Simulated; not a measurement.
# CsCo2S2: a scan of the volume

This session on CsCo2S2 sets out to follow energy and moments against volume.

Program: an electronic-structure code. Level of theory: DFT PBE, scalar-relativistic, plane waves, PAW. These are calculated values, not measurements.

3 further runs of the same task are left out: 3 that didn't finish.

## Step 1: The system as given

It takes space group I4/mmm (No. 139, tetragonal). Conventional cell: a = 3.766 Å, b = 3.766 Å, c = 14.736 Å, α = 90.00°, β = 90.00°, γ = 90.00°. Cs (site symmetry 4/mmm) has 8 S at 3.52 Å and 4 Cs at 3.77 Å as nearest neighbours. Around Co (site symmetry -4m2) lie 4 S at 2.33 Å and 4 Co at 2.66 Å. S (site symmetry 4mm) has 4 Co at 2.33 Å as nearest neighbours.

Coordinates:

```
CELL_PARAMETERS angstrom
-1.88287 1.88287 7.36798
1.88287 -1.88287 7.36798
1.88287 1.88287 -7.36798
ATOMIC_POSITIONS crystal
Cs 0.00000 0.00000 0.00000
Co 0.75000 0.25000 0.50000
Co 0.25000 0.75000 0.50000
S 0.34346 0.34346 0.00000
S 0.65654 0.65654 0.00000
```

The structure comes from the Materials Project (structure only); it is used as listed.

## Step 2: The base input

File input.yaml:

```yaml
crystal:
  lattice:
    - [-1.8828744169, 1.8828744169, 7.3679823792]
    - [1.8828744169, -1.8828744169, 7.3679823792]
    - [1.8828744169, 1.8828744169, -7.3679823792]
  atoms:
    - { symbol: Cs, position: [0.0, 0.0, 0.0] }
    - { symbol: Co, position: [0.75, 0.25, 0.5], spin: 2.02 }
    - { symbol: Co, position: [0.25, 0.75, 0.5], spin: 2.02 }
    - { symbol: S, position: [0.34345614, 0.34345614, 0.0], spin: 0.16 }
    - { symbol: S, position: [0.65654386, 0.65654386, 0.0], spin: 0.16 }
basis:
  ecutwfc: 420
kpoints:
  mp_grid: { grid: [14, 14, 14] }
hamiltonian:
  xc: pbe
scf:
  occupations: { method: gaussian, width: 0.1 }
output:
  forces: true
  stress: true
  eigenvalues: true
  populations: true
magnetization:
  spin_polarized: true
```

Its results, from an earlier run: -3545.9878 eV/atom at zero smearing, pressure -2.04 GPa, largest force 0.763 eV/Å, no gap on the mesh, site moments Co +1.80 (×2), S +0.14 (×2) μB, in 14 SCF cycles and 3.1 min.

## Step 3: V/V0 = 0.8, start: ferromagnetic

File input.yaml:

```yaml
crystal:
  lattice:
    - [-1.7479057737, 1.7479057737, 6.8398289475]
    - [1.7479057737, -1.7479057737, 6.8398289475]
    - [1.7479057737, 1.7479057737, -6.8398289475]
  atoms:
    - { symbol: Cs, position: [0.0, 0.0, 0.0] }
    - { symbol: Co, position: [0.75, 0.25, 0.5], spin: 3.0 }
    - { symbol: Co, position: [0.25, 0.75, 0.5], spin: 3.0 }
    - { symbol: S, position: [0.34345614, 0.34345614, 0.0] }
    - { symbol: S, position: [0.65654386, 0.65654386, 0.0] }
basis:
  ecutwfc: 420
kpoints:
  mp_grid: { grid: [14, 14, 14] }
hamiltonian:
  xc: pbe
scf:
  occupations: { method: gaussian, width: 0.1 }
  lower_state_search: "off"
output:
  forces: true
  stress: true
  eigenvalues: true
  populations: true
magnetization:
  spin_polarized: true
```

Launch:

```console
dft run input.yaml --threads 1 --pin off --max-ram 2560MiB --backend cpu --events-out ev --progress --plain --runs-dir out
```

Standard output, cut to the lines that bear on the results:

```text
Warning: RAYON_NUM_THREADS=1 ignored (pool sized by the plan → 1); use --threads N
[...]
Pseudopotentials: kind: paw
Pseudopotential: Cs, paw, valence charge 9, recommended cutoff 420 eV (normal), Cs.paw
Pseudopotential: Co, paw, valence charge 17, recommended cutoff 420 eV (normal), Co.paw
Pseudopotential: S, paw, valence charge 6, recommended cutoff 420 eV (normal), S.paw
Functional definition: PBE
[...]
Crystal: 5 atoms, lattice volume = 83.587 Å³
Basis set: ecut = 420 eV, 1623 PW (Γ), FFT grids on a1+a3, a2+a3, a3, exchange–correlation on 48×48×100 points (8 copies of the dense FFT grid, shifted against one another)
Bands: 37, of which v1, the nominal top of the filled ones, is band 28 counted from 1 (27 counted from 0)
[...]
  atom   1  Cs    -0.00000000     0.00000000    -0.00000000
  atom   2  Co     0.00000000     0.00000000     0.00000000
  atom   3  Co     0.00000000     0.00000000     0.00000000
  atom   4  S      0.00000000     0.00000000    -0.00051334
  atom   5  S      0.00000000    -0.00000000     0.00051334
[...]
--- Stress (GPa, compression-positive) ---
       16.303793       0.000000      -0.000000
        0.000000      16.303793       0.000000
        0.000000       0.000000       8.613314
  P = ⅓ Tr σ = 13.7403 GPa (137.403 kbar)
--- Band table (eV; the first three rows and the last of 488) ---
[...]
--- Löwdin populations: 5 sites ---
  site symbol       q [e]    m [muB]
     0     Cs      8.1746     0.0036
     1     Co     16.5820     0.3434
     2     Co     16.5820     0.3434
     3      S      6.3830     0.0629
     4      S      6.3830     0.0629
  spilling = 0.016278 (of n_electrons = 55.000000)
```

It took 3 min on 1 thread of Arm Neoverse V1, shared host; peak memory 1.1 GiB.

This run gives -3545.9130 eV/atom at zero smearing, pressure 13.74 GPa and no gap on the mesh. Site moments in spheres: Co +0.35 (×2) μB; cell moment 0.82 μB.

## Step 4: V/V0 = 0.86, start: ferromagnetic

input.yaml, as its differences from that of step 3:

```diff
@@ -2,5 +2,5 @@
   lattice:
-    - [-1.7479057737, 1.7479057737, 6.8398289475]
-    - [1.7479057737, -1.7479057737, 6.8398289475]
-    - [1.7479057737, 1.7479057737, -6.8398289475]
+    - [-1.7905543377, 1.7905543377, 7.0067194555]
+    - [1.7905543377, -1.7905543377, 7.0067194555]
+    - [1.7905543377, 1.7905543377, -7.0067194555]
   atoms:
```

Launch:

```console
dft run input.yaml --threads 1 --pin off --max-ram 2560MiB --backend cpu --events-out ev --progress --plain --runs-dir out
```

Standard output:

```text
Warning: RAYON_NUM_THREADS=1 ignored (pool sized by the plan → 1); use --threads N
basis.fft_grid_basis auto: the FFT boxes are laid along the combinations [[1, 0, 1], [0, 1, 1], [0, 0, 1]] of the cell's own vectors, 3.581, 3.581 and 7.450 Å long. The dense box has 24×24×50 points. Along the cell's own vectors, as sized, it would have 50×50×50, 4.34 times as many. Of the 16 symmetry operations that the crystal satisfies within crystal.symmetry.tolerance (time reversal apart; of a slab, those that keep its plane) the dense box along the cell's own vectors carries 16, and the one as laid loses 12 of those. basis.fft_grid_basis: typed keeps the cell's own vectors: state it where this run's energies or levels are differenced outside the engine with another run's, or held beside a run that keeps those vectors.
Engine: dft, aarch64-unknown-linux-gnu
[... 5 set-up lines as earlier in the session ...]
  parameter kappa = 0.804
  parameter beta = 0.06672455060314922
  exchange = pbe_x(kappa = kappa, mu = beta*pi^2/3)
  correlation = pbe_c(beta = beta)
Crystal: 5 atoms, lattice volume = 89.857 Å³
Basis set: ecut = 420 eV, 1719 PW (Γ), FFT grids on a1+a3, a2+a3, a3, exchange–correlation on 48×48×100 points (8 copies of the dense FFT grid, shifted against one another)
Bands: 37, of which v1, the nominal top of the filled ones, is band 28 counted from 1 (27 counted from 0)
Symmetry: 16 space group operations
Space group: I4/mmm (ITA 139), of the structure as read, at distance tolerance 4.5e-5 Å
Magnetic group: BNS 139.531 (UNI 1191), of the structure as read, at distance tolerance 4.5e-5 Å
k-points: 244 of 2744
Non-local potential: Cs, projectors of the file, l = 0: 3, l = 1: 2, l = 2: 2, l = 3: 2
Non-local potential: Co, projectors of the file, l = 0: 3, l = 1: 2, l = 2: 3, l = 3: 1
Non-local potential: S, projectors of the file, l = 0: 2, l = 1: 2, l = 2: 2
PAW form: soft (Blöchl's): semilocal exchange-correlation on the pseudo side does not see the compensation charge
PAW one-centre angular grid: Cs, 194 points (default); XC on 64 Gauss nodes
PAW one-centre angular grid: Co, 590 points (default); XC on 64 Gauss nodes
PAW one-centre angular grid: S, 110 points (default); XC on 64 Gauss nodes
Initial density: superposition of atomic densities (chi_scale 0.1, normalization cell, long waves kept (reshape's long-wave potential 0.08 eV rms))
Starting moments: Σ|m| = 6 μB on 2 of 5 sites
Initial wavefunctions: pseudopotential atomic-orbital guess
Functional: x = pbe(κ = 0.804, μ = 0.2195149727645171), c = pbe(β = 0.06672455060314922)
SCF iter   1: F=—  HF=-17729.756248 eV  |F-HF|=—  |Δ(HF+E_count)|=         —  Δρ=7.89e-2 (↑5.45e-2 ↓7.89e-2)  dr2=2.18e0  dr2_m=3.45e0  M=3.904 μB ∫|m|=3.991 μB  β_m=0.30  ethr=3.10e-3  ⟨swp⟩=7.3  Hψ=78790  notcnv=0
preconditioner: auto → Kerker (q_TF=auto, 2.514 Å⁻¹)  [metal: Δε(μ)=0.016 eV  Ē_g=10.306 eV  σ=0.100 eV  W_gap=0.09  n_scr=24 (ndim 8)  ℏωp=24.5 eV  f_vac=0.000  D(μ)=3.66/eV (n_scr^D=34)]
spin=Collinear: Kerker preconditioning applied to the charge; magnetization (m = ρ↑ − ρ↓) channel mixes plain (no charge-response kernel on spin).
SCF iter   2: F=—  HF=-17729.545279 eV  |F-HF|=—  |Δ(HF+E_count)|=   2.11e-1  Δρ=6.28e-2 (↑6.28e-2 ↓4.79e-2)  dr2=1.80e0  dr2_m=2.40e0  M=4.283 μB ∫|m|=4.400 μB  β_m=0.30  ethr=3.10e-3  ⟨swp⟩=2.0  Hψ=25826  notcnv=0  defer=1454
Mixer restart at iter 2: flushing history
spin-set hold released at iteration 2 (the charge has settled, or the pull on large starting moments outlasts its swing): the magnetisation degrees of freedom join the quasi-Newton model from the next iteration; the mixer history was flushed
SCF iter   3: F=—  HF=-17729.625400 eV  |F-HF|=—  |Δ(HF+E_count)|=   8.01e-2  Δρ=5.24e-2 (↑4.75e-2 ↓5.24e-2)  dr2=9.76e-1  dr2_m=1.98e0  M=3.975 μB ∫|m|=4.092 μB  β_m=0.65  ethr=3.10e-3  ⟨swp⟩=1.9  Hψ=18802  notcnv=0  defer=1454
SCF iter   4: F=—  HF=-17730.121685 eV  |F-HF|=—  |Δ(HF+E_count)|=   4.96e-1  Δρ=4.39e-2 (↑4.39e-2 ↓2.06e-2)  dr2=2.96e0  dr2_m=1.19e-1  M=3.591 μB ∫|m|=3.722 μB  β_m=0.60  ethr=1.78e-3  ⟨swp⟩=3.1  Hψ=36223  notcnv=0  defer=1438
SCF iter   5: F=—  HF=-17729.852483 eV  |F-HF|=—  |Δ(HF+E_count)|=   2.69e-1  Δρ=2.02e-2 (↑1.14e-2 ↓2.02e-2)  dr2=7.79e-2  dr2_m=1.93e-1  M=2.422 μB ∫|m|=2.555 μB  β_m=0.72  ethr=1.78e-3  ⟨swp⟩=2.9  Hψ=32390  notcnv=0  defer=1417
SCF iter   6: F=—  HF=-17729.933546 eV  |F-HF|=—  |Δ(HF+E_count)|=   8.11e-2  Δρ=5.63e-3 (↑5.63e-3 ↓3.94e-3)  dr2=3.55e-2  dr2_m=9.11e-3  M=1.604 μB ∫|m|=1.690 μB  β_m=0.90  ethr=1.42e-4  ⟨swp⟩=2.2  Hψ=32819  notcnv=0  defer=1341
SCF iter   7: F=—  HF=-17729.939074 eV  |F-HF|=—  |Δ(HF+E_count)|=   5.53e-3  Δρ=2.27e-3 (↑1.48e-3 ↓2.27e-3)  dr2=9.60e-3  dr2_m=1.97e-3  M=1.305 μB ∫|m|=1.353 μB  β_m=0.89  ethr=6.45e-5  ⟨swp⟩=2.3  Hψ=28695  notcnv=0  defer=1337
SCF iter   8: F=—  HF=-17729.939284 eV  |F-HF|=—  |Δ(HF+E_count)|=   2.10e-4  Δρ=2.89e-3 (↑2.89e-3 ↓1.71e-3)  dr2=2.04e-2  dr2_m=3.48e-4  M=1.385 μB ∫|m|=1.431 μB  β_m=0.83  ethr=1.74e-5  ⟨swp⟩=2.2  Hψ=25448  notcnv=0  defer=1337
SCF iter   9: F=—  HF=-17729.937274 eV  |F-HF|=—  |Δ(HF+E_count)|=   2.01e-3  Δρ=2.01e-3 (↑4.02e-4 ↓2.01e-3)  dr2=5.53e-3  dr2_m=7.24e-4  M=1.472 μB ∫|m|=1.522 μB  β_m=0.76  ethr=1.74e-5  ⟨swp⟩=1.5  Hψ=18304  notcnv=0  defer=1337
SCF iter  10: F=—  HF=-17729.936820 eV  |F-HF|=—  |Δ(HF+E_count)|=   4.54e-4  Δρ=9.03e-4 (↑9.03e-4 ↓7.89e-4)  dr2=1.84e-4  dr2_m=5.71e-4  M=1.454 μB ∫|m|=1.504 μB  β_m=0.88  ethr=1.01e-5  ⟨swp⟩=1.6  Hψ=19176  notcnv=0  defer=1288
SCF iter  11: F=—  HF=-17729.937050 eV  |F-HF|=—  |Δ(HF+E_count)|=   2.30e-4  Δρ=3.77e-4 (↑2.77e-4 ↓3.77e-4)  dr2=3.78e-4  dr2_m=3.01e-6  M=1.401 μB ∫|m|=1.448 μB  β_m=0.94  ethr=3.34e-7  ⟨swp⟩=2.0  Hψ=25698  notcnv=0  defer=1288
SCF iter  12: F=—  HF=-17729.937016 eV  |F-HF|=—  |Δ(HF+E_count)|=   3.40e-5  Δρ=1.64e-4 (↑1.64e-4 ↓1.35e-4)  dr2=4.45e-6  dr2_m=1.75e-5  M=1.406 μB ∫|m|=1.454 μB  β_m=0.97  ethr=3.34e-7  ⟨swp⟩=2.1  Hψ=22189  notcnv=0  defer=1277
SCF iter  13: F=—  HF=-17729.937007 eV  |F-HF|=—  |Δ(HF+E_count)|=   9.17e-6  Δρ=1.32e-5 (↑1.32e-5 ↓8.25e-6)  dr2=1.84e-7  dr2_m=5.12e-8  M=1.397 μB ∫|m|=1.444 μB  β_m=0.98  ethr=8.09e-9  ⟨swp⟩=2.0  Hψ=27808  notcnv=0  defer=1285
iter 14 met the thresholds in force, and the SCF goes on: an eigenvalue changes by 1.04 meV, over its tolerance of 0.50 meV (output.eigenvalues, Limitations)
SCF iter  14: F=-17729.937007 eV  HF=-17729.937007 eV  |F-HF|=3.99e-8  |Δ(HF+E_count)|=   1.52e-7  Δρ=5.38e-6 (↑5.38e-6 ↓3.43e-6)  dr2=4.88e-8  dr2_m=1.28e-9  M=1.396 μB ∫|m|=1.443 μB  β_m=0.99  ethr=1.82e-10  ⟨swp⟩=10.9  Hψ=86481  notcnv=0
iter 15 met the thresholds in force, and the SCF goes on: an eigenvalue changes by 0.66 meV, over its tolerance of 0.50 meV (output.eigenvalues, Limitations)
SCF iter  15: F=-17729.937007 eV  HF=-17729.937007 eV  |F-HF|=1.72e-8  |Δ(HF+E_count)|=   2.36e-9  Δρ=3.25e-6 (↑3.25e-6 ↓2.03e-6)  dr2=1.83e-8  dr2_m=3.48e-10  M=1.396 μB ∫|m|=1.443 μB  β_m=1.00  ethr=8.87e-11  ⟨swp⟩=1.7  Hψ=52073  notcnv=0
Mixer restart at iter 15: flushing history
SCF iter  16: F=-17729.937006 eV  HF=-17729.937007 eV  |F-HF|=1.08e-6  |Δ(HF+E_count)|=   1.19e-7  Δρ=2.09e-5 (↑2.09e-5 ↓1.69e-5)  dr2=1.14e-6  dr2_m=4.35e-9  M=1.396 μB ∫|m|=1.443 μB  β_m=1.00  ethr=3.33e-11  ⟨swp⟩=2.8  Hψ=31411  notcnv=0  κ⁻¹=1.0e0(r=1)
SCF iter  17: F=-17729.937007 eV  HF=-17729.937007 eV  |F-HF|=9.09e-10  |Δ(HF+E_count)|=   1.20e-7  Δρ=3.68e-7 (↑3.05e-7 ↓3.68e-7)  dr2=1.05e-9  dr2_m=4.71e-12  M=1.396 μB ∫|m|=1.443 μB  ethr=3.33e-11  ⟨swp⟩=2.0  Hψ=57304  notcnv=0
SCF 1 converged in 17 iterations: F = -17729.937007 eV  dr2 = 1.05e-9
SCF converged after 17 iterations
an eigenvalue changed by more than its tolerance at an iteration that met the thresholds in force, so the SCF went on 2 times, its first undamped step at iteration 15: the last check found none over its tolerance
Magnetization: 1.3964 μB (28.1982 up, 26.8018 down)
Absolute magnetization: 1.4434 μB (∫|ρ↑−ρ↓|, with the PAW one-centre terms)
Spin contamination: 0.0119 ħ² per cell (⟨S²⟩ above its minimum at these occupations)
Per-site moments (μB) at R_I (Å): [(0.012474679437176278, 1.3820022868305373), (0.5989149341722689, 0.9150851845188787), (0.5989149341722692, 0.9150851845188787), (0.04083455857759333, 0.9150851845188787), (0.040834558577593494, 0.9150851845188789)]
Free energy (F): -17729.937007 eV
Harris-Foulkes:  -17729.937007 eV  (|F-HF|=9.09e-10)
Internal energy: -17729.910870 eV  (E = F + TS)
E sigma→0 (E₀):  -17729.923938 eV
Entropy (-TS):   -0.026138 eV (-5.228 meV/atom)
Fermi energy:    11.991977 eV
--- Per-component energies (eV) ---
  E_band       = -668.691645
  E_kinetic    = 1273.851847
  E_local      = -11330.992582  (includes V_loc(G=0)·N_el)
  E_nonlocal   = 1004.787390
  E_hartree    = 5059.000411
  E_xc         = -690.072894
  E_vxc        = -716.843693  (∫ρ·V_xc dr)
  E_paw        = -9303.237518  (= ΣΔE_a)
  E_vpaw       = -1017.493486  (= ΣTr[D̂ρ^β])
  E_aug_tail   = 0.000159  (compensation charges beyond the density's cutoff)
  E_ewald      = -3743.247681
  E_smearing   = -0.026138  (= −TS)
  E_closure    = -0.000000  (closes the sum)
  Σ components = -17729.937007   (vs F -17729.937007, Δ=0.00e0)
--- Forces (eV/Å), atoms counted from 1 ---
  atom   1  Cs     0.00000000     0.00000000     0.00000000
  atom   2  Co     0.00000000     0.00000000     0.00000000
  atom   3  Co     0.00000000     0.00000000     0.00000000
  atom   4  S      0.00000000     0.00000000    -0.87775194
  atom   5  S      0.00000000    -0.00000000     0.87775194
  max |Σ_I F_I| component: 4.44e-16 eV/Å
--- Stress (GPa, compression-positive) ---
        7.380423       0.000000       0.000000
        0.000000       7.380423      -0.000000
        0.000000      -0.000000       0.656819
  P = ⅓ Tr σ = 5.1392 GPa (51.392 kbar)
--- Band table (eV; the first three rows and the last of 488) ---
  k-point 0 ↑: bands = ["-83.4637", "-83.4329", "-46.8699", "-46.8699", "-46.7345", "-46.7345", "-46.7052", "-46.6735", "-10.8052", "-3.2782", "-2.4955", "2.4792", "3.3972", "3.3972", "5.3464", "6.6960", "6.8122", "6.8122", "7.5972", "7.5972", "8.2128", "10.0136", "10.1955", "11.0816", "11.1276", "11.1276", "11.6413", "11.6763", "13.0140", "13.0140", "13.7565", "14.5268", "14.7655", "16.6423", "16.9498", "17.8367", "17.8367"]
  k-point 1 ↑: bands = ["-83.4629", "-83.4337", "-46.8708", "-46.8626", "-46.7421", "-46.7338", "-46.7044", "-46.6743", "-10.7752", "-3.2277", "-2.4627", "2.4712", "3.2111", "3.2733", "5.5385", "6.6695", "6.7101", "6.8377", "7.4154", "7.6068", "8.2757", "10.0496", "10.1882", "10.7499", "11.0083", "11.0265", "11.7053", "11.9091", "12.7821", "12.8089", "14.1914", "14.9099", "14.9816", "16.6842", "17.1921", "17.6227", "18.2693"]
  k-point 2 ↑: bands = ["-83.4608", "-83.4358", "-46.8734", "-46.8421", "-46.7636", "-46.7320", "-46.7022", "-46.6764", "-10.6909", "-3.0826", "-2.3729", "2.4611", "2.8312", "2.9502", "5.8722", "6.3879", "6.7566", "6.9076", "6.9520", "7.6152", "8.4362", "10.0693", "10.1521", "10.2316", "10.7744", "10.8229", "11.7632", "12.0885", "12.3990", "12.5521", "15.1553", "15.4468", "15.7351", "17.0746", "17.1020", "17.9330", "18.3747"]
  k-point 243 ↓: bands = ["-82.7390", "-82.7077", "-46.1125", "-46.1086", "-46.1086", "-46.0799", "-45.9695", "-45.9695", "-10.7943", "-3.4012", "-2.1849", "2.3725", "3.4160", "3.4160", "6.1354", "6.2197", "6.9180", "6.9180", "7.8540", "7.8540", "8.9169", "10.6450", "10.7992", "10.8713", "11.6260", "11.7058", "11.7058", "12.6173", "13.1879", "13.1879", "14.0784", "15.1874", "16.1167", "16.5672", "16.8504", "18.3962", "18.8908"]
--- Löwdin populations: 5 sites ---
  site symbol       q [e]    m [muB]
     0     Cs      8.1885     0.0066
     1     Co     16.5557     0.5893
     2     Co     16.5557     0.5893
     3      S      6.4340     0.1060
     4      S      6.4340     0.1060
  spilling = 0.015129 (of n_electrons = 55.000000)
```

Run time: 3.4 min. Hardware: 1 thread of Arm Neoverse V1, shared host; peak memory 1.1 GiB.

This run gives -3545.9848 eV/atom at zero smearing, pressure 5.14 GPa, largest force 0.878 eV/Å and no gap on the mesh. Site moments in spheres: Co +0.60 (×2) μB; cell moment 1.40 μB.

[end of part 1 of 3]
